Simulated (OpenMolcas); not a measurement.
# At³⁺: RASSCF and RASPT2 terms and fine-structure levels, part 2 of 3

Aim: the low terms and levels of At³⁺, with their order and spacing, then second-order correlation under several settings.

OpenMolcas 26.06; ANO-RCC, DKH2, active space 4 electrons in 9 orbitals (RAS2 6s 6p; RAS3 6d, at most 2 electrons), orbitals: per spin and parity. Earlier steps stand in the parts before.

## (10) CASPT2: IPEA 0.25, imaginary shift 0.1 (closed shells correlated: 5d)

File a.inp:

```
>>> COPY JOB001 $Project.JobIph
&CASPT2
Multistate=6 1 2 3 4 5 6
Frozen=15 19
IPEA=0.25
Imaginary=0.1
MaxIter=60
WThr=0.0 0.3 0.05
PrWF=0.5
NoMix
>>> COPY JOB002 $Project.JobIph
&CASPT2
Multistate=11 1 2 3 4 5 6 7 8 9 10 11
Frozen=15 19
IPEA=0.25
Imaginary=0.1
MaxIter=60
WThr=0.0 0.3 0.05
PrWF=0.5
NoMix
>>> COPY JOB003 $Project.JobIph
&CASPT2
Multistate=1 1
Frozen=15 19
IPEA=0.25
Imaginary=0.1
MaxIter=60
WThr=0.0 0.3 0.05
PrWF=0.5
NoMix
>>> COPY JOB004 $Project.JobIph
&CASPT2
Multistate=8 1 2 3 4 5 6 7 8
Frozen=15 19
IPEA=0.25
Imaginary=0.1
MaxIter=60
WThr=0.0 0.3 0.05
PrWF=0.5
NoMix
>>> COPY JOB005 $Project.JobIph
&CASPT2
Multistate=8 1 2 3 4 5 6 7 8
Frozen=15 19
IPEA=0.25
Imaginary=0.1
MaxIter=60
WThr=0.0 0.3 0.05
PrWF=0.5
NoMix
```

Standard output:

```text
Orbital specifications:
      -----------------------

      Symmetry species                           1   2
                                                ag  au
      Frozen orbitals                           15  19
      Inactive orbitals                          5   0
      Active orbitals                            6   3
      Secondary orbitals                        66  50
      Deleted orbitals                           0   0
      Number of basis functions                 92  72
Type of calculation                        MS-CASPT2
      Fock operator                              state-specific
      IPEA shift                                 0.25
      Real shift                                 0.00
      Imaginary shift                            0.10
      The input orbitals will be transformed to quasi-canonical
Reference energy:      -22843.4825765449
      E2 (Non-variational):      -0.4891207042
      Shift correction:          -0.0001466388
      E2 (Variational):          -0.4892673431
      Total energy:          -22843.9718438880
      Residual norm:              0.0000001146
      Reference weight:           0.93200
      Contributions to the CASPT2 correlation energy
      Active & Virtual Only:         -0.0250431808
      One Inactive Excited:          -0.1539792342
      Two Inactive Excited:          -0.3100982892
Reference energy:      -22843.4825765449
      E2 (Non-variational):      -0.4891207672
      Shift correction:          -0.0001466326
      E2 (Variational):          -0.4892673998
      Total energy:          -22843.9718439447
      Residual norm:              0.0000001146
      Reference weight:           0.93200
      Contributions to the CASPT2 correlation energy
      Active & Virtual Only:         -0.0250438052
      One Inactive Excited:          -0.1539786700
      Two Inactive Excited:          -0.3100982921
::    CASPT2 Root  1     Total energy: -22843.97184389
::    CASPT2 Root  2     Total energy: -22843.97184394
::    CASPT2 Root  3     Total energy: -22843.97184811
::    CASPT2 Root  4     Total energy: -22842.95211419
::    CASPT2 Root  5     Total energy: -22842.95211210
::    CASPT2 Root  6     Total energy: -22842.95212489
::    MS-CASPT2 Root  1     Total energy: -22843.97212357
::    MS-CASPT2 Root  2     Total energy: -22843.97211945
::    MS-CASPT2 Root  3     Total energy: -22843.97211920
::    MS-CASPT2 Root  4     Total energy: -22842.95184958
::    MS-CASPT2 Root  5     Total energy: -22842.95183873
::    MS-CASPT2 Root  6     Total energy: -22842.95183660
Orbital specifications:
      -----------------------

      Symmetry species                           1   2
                                                ag  au
      Frozen orbitals                           15  19
      Inactive orbitals                          5   0
      Active orbitals                            6   3
      Secondary orbitals                        66  50
      Deleted orbitals                           0   0
      Number of basis functions                 92  72
Type of calculation                        MS-CASPT2
      Fock operator                              state-specific
      IPEA shift                                 0.25
      Real shift                                 0.00
      Imaginary shift                            0.10
      The input orbitals will be transformed to quasi-canonical
Reference energy:      -22843.4335184726
      E2 (Non-variational):      -0.4987458636
      Shift correction:          -0.0002303636
      E2 (Variational):          -0.4989762272
      Total energy:          -22843.9324946998
      Residual norm:              0.0000003892
      Reference weight:           0.92485
      Contributions to the CASPT2 correlation energy
      Active & Virtual Only:         -0.0347069110
      One Inactive Excited:          -0.1539058139
      Two Inactive Excited:          -0.3101331387
Reference energy:      -22843.4335184716
      E2 (Non-variational):      -0.4987096647
      Shift correction:          -0.0002286638
      E2 (Variational):          -0.4989383285
      Total energy:          -22843.9324568001
      Residual norm:              0.0000003649
      Reference weight:           0.92493
      Contributions to the CASPT2 correlation energy
      Active & Virtual Only:         -0.0346706695
      One Inactive Excited:          -0.1539016682
      Two Inactive Excited:          -0.3101373271
::    CASPT2 Root  1     Total energy: -22843.93249470
::    CASPT2 Root  2     Total energy: -22843.93245680
::    CASPT2 Root  3     Total energy: -22843.93245682
::    CASPT2 Root  4     Total energy: -22843.93241539
::    CASPT2 Root  5     Total energy: -22843.93241836
::    CASPT2 Root  6     Total energy: -22843.86501832
::    CASPT2 Root  7     Total energy: -22842.90585791
::    CASPT2 Root  8     Total energy: -22842.90584892
::    CASPT2 Root  9     Total energy: -22842.90605452
::    CASPT2 Root 10     Total energy: -22842.90604771
::    CASPT2 Root 11     Total energy: -22842.90543210
::    MS-CASPT2 Root  1     Total energy: -22843.93275570
::    MS-CASPT2 Root  2     Total energy: -22843.93270259
::    MS-CASPT2 Root  3     Total energy: -22843.93270245
::    MS-CASPT2 Root  4     Total energy: -22843.93265944
::    MS-CASPT2 Root  5     Total energy: -22843.93265759
::    MS-CASPT2 Root  6     Total energy: -22843.86499646
::    MS-CASPT2 Root  7     Total energy: -22842.90580874
::    MS-CASPT2 Root  8     Total energy: -22842.90580206
::    MS-CASPT2 Root  9     Total energy: -22842.90561569
::    MS-CASPT2 Root 10     Total energy: -22842.90560671
::    MS-CASPT2 Root 11     Total energy: -22842.90519411
Orbital specifications:
      -----------------------

      Symmetry species                           1   2
                                                ag  au
      Frozen orbitals                           15  19
      Inactive orbitals                          5   0
      Active orbitals                            6   3
      Secondary orbitals                        66  50
      Deleted orbitals                           0   0
      Number of basis functions                 92  72
Type of calculation                        SS-CASPT2
      Fock operator                              state-specific
      IPEA shift                                 0.25
      Real shift                                 0.00
      Imaginary shift                            0.10
      The input orbitals will be transformed to quasi-canonical
Reference energy:      -22843.1132564323
      E2 (Non-variational):      -0.4397082572
      Shift correction:          -0.0001094825
      E2 (Variational):          -0.4398177396
      Total energy:          -22843.5530741719
      Residual norm:              0.0000008193
      Reference weight:           0.94228
      Contributions to the CASPT2 correlation energy
      Active & Virtual Only:         -0.0070617753
      One Inactive Excited:          -0.1222354554
      Two Inactive Excited:          -0.3104110264
::    CASPT2 Root  1     Total energy: -22843.55307417
Orbital specifications:
      -----------------------

      Symmetry species                           1   2
                                                ag  au
      Frozen orbitals                           15  19
      Inactive orbitals                          5   0
      Active orbitals                            6   3
      Secondary orbitals                        66  50
      Deleted orbitals                           0   0
      Number of basis functions                 92  72
Type of calculation                        MS-CASPT2
      Fock operator                              state-specific
      IPEA shift                                 0.25
      Real shift                                 0.00
      Imaginary shift                            0.10
      The input orbitals will be transformed to quasi-canonical
Reference energy:      -22843.0049820146
      E2 (Non-variational):      -0.4658686275
      Shift correction:          -0.0002071476
      E2 (Variational):          -0.4660757752
      Total energy:          -22843.4710577897
      Residual norm:              0.0000005798
      Reference weight:           0.93156
      Contributions to the CASPT2 correlation energy
      Active & Virtual Only:         -0.0224039272
      One Inactive Excited:          -0.1332119317
      Two Inactive Excited:          -0.3102527687
Reference energy:      -22843.0049820145
      E2 (Non-variational):      -0.4658685687
      Shift correction:          -0.0002071488
      E2 (Variational):          -0.4660757175
      Total energy:          -22843.4710577320
      Residual norm:              0.0000005798
      Reference weight:           0.93156
      Contributions to the CASPT2 correlation energy
      Active & Virtual Only:         -0.0224039604
      One Inactive Excited:          -0.1332118396
      Two Inactive Excited:          -0.3102527686
::    CASPT2 Root  1     Total energy: -22843.47105779
::    CASPT2 Root  2     Total energy: -22843.47105773
::    CASPT2 Root  3     Total energy: -22843.47104854
::    CASPT2 Root  4     Total energy: -22843.47105776
::    CASPT2 Root  5     Total energy: -22843.47094506
::    CASPT2 Root  6     Total energy: -22843.42143986
::    CASPT2 Root  7     Total energy: -22843.42144436
::    CASPT2 Root  8     Total energy: -22843.42144630
::    MS-CASPT2 Root  1     Total energy: -22843.47106312
::    MS-CASPT2 Root  2     Total energy: -22843.47105789
::    MS-CASPT2 Root  3     Total energy: -22843.47105260
::    MS-CASPT2 Root  4     Total energy: -22843.47104854
::    MS-CASPT2 Root  5     Total energy: -22843.47094473
::    MS-CASPT2 Root  6     Total energy: -22843.42144630
::    MS-CASPT2 Root  7     Total energy: -22843.42144436
::    MS-CASPT2 Root  8     Total energy: -22843.42143986
Orbital specifications:
      -----------------------

      Symmetry species                           1   2
                                                ag  au
      Frozen orbitals                           15  19
      Inactive orbitals                          5   0
      Active orbitals                            6   3
      Secondary orbitals                        66  50
      Deleted orbitals                           0   0
      Number of basis functions                 92  72
Type of calculation                        MS-CASPT2
      Fock operator                              state-specific
      IPEA shift                                 0.25
      Real shift                                 0.00
      Imaginary shift                            0.10
      The input orbitals will be transformed to quasi-canonical
Reference energy:      -22842.9583342629
      E2 (Non-variational):      -0.4804951611
      Shift correction:          -0.0002442540
      E2 (Variational):          -0.4807394151
      Total energy:          -22843.4390736780
      Residual norm:              0.0000009432
      Reference weight:           0.92819
      Contributions to the CASPT2 correlation energy
      Active & Virtual Only:         -0.0268358882
      One Inactive Excited:          -0.1435756962
      Two Inactive Excited:          -0.3100835767
Reference energy:      -22842.9583342629
      E2 (Non-variational):      -0.4804591221
      Shift correction:          -0.0002430478
      E2 (Variational):          -0.4807021699
      Total energy:          -22843.4390364328
      Residual norm:              0.0000009425
      Reference weight:           0.92823
      Contributions to the CASPT2 correlation energy
      Active & Virtual Only:         -0.0267998504
      One Inactive Excited:          -0.1435756952
      Two Inactive Excited:          -0.3100835766
::    CASPT2 Root  1     Total energy: -22843.43907368
::    CASPT2 Root  2     Total energy: -22843.43903643
::    CASPT2 Root  3     Total energy: -22843.43906896
::    CASPT2 Root  4     Total energy: -22843.43906898
::    CASPT2 Root  5     Total energy: -22843.43916639
::    CASPT2 Root  6     Total energy: -22843.34381871
::    CASPT2 Root  7     Total energy: -22843.34362481
::    CASPT2 Root  8     Total energy: -22843.34362037
::    MS-CASPT2 Root  1     Total energy: -22843.43916680
::    MS-CASPT2 Root  2     Total energy: -22843.43907345
::    MS-CASPT2 Root  3     Total energy: -22843.43906897
::    MS-CASPT2 Root  4     Total energy: -22843.43906879
::    MS-CASPT2 Root  5     Total energy: -22843.43903643
::    MS-CASPT2 Root  6     Total energy: -22843.34381871
::    MS-CASPT2 Root  7     Total energy: -22843.34362481
::    MS-CASPT2 Root  8     Total energy: -22843.34362037
```

This run took 1.9 min in all on 1 thread, shared host.

SS-RASPT2: lowest energy less the reference's lowest, -0.4893 hartree; reference weights 0.871 to 0.942. These are the single-state energies of the run (the lines without MS-).

Fine-structure levels, from the RASSI matrix with the averaged CASPT2 term energies on its diagonal:

```tsv
Configuration	Term	J	E (cm-1)	Leading %
6s2 6p2	3P	0	0.0	81
6s2 6p2	3P	1	22480	100
6s2 6p2	1D	2	27690	52
6s2 6p2	3P	2	54410	52
6s2 6p2	1S	0	68400	81
6s 6p3	5S*	2	114940	67
```

(Part 2 of 3 ends here.)
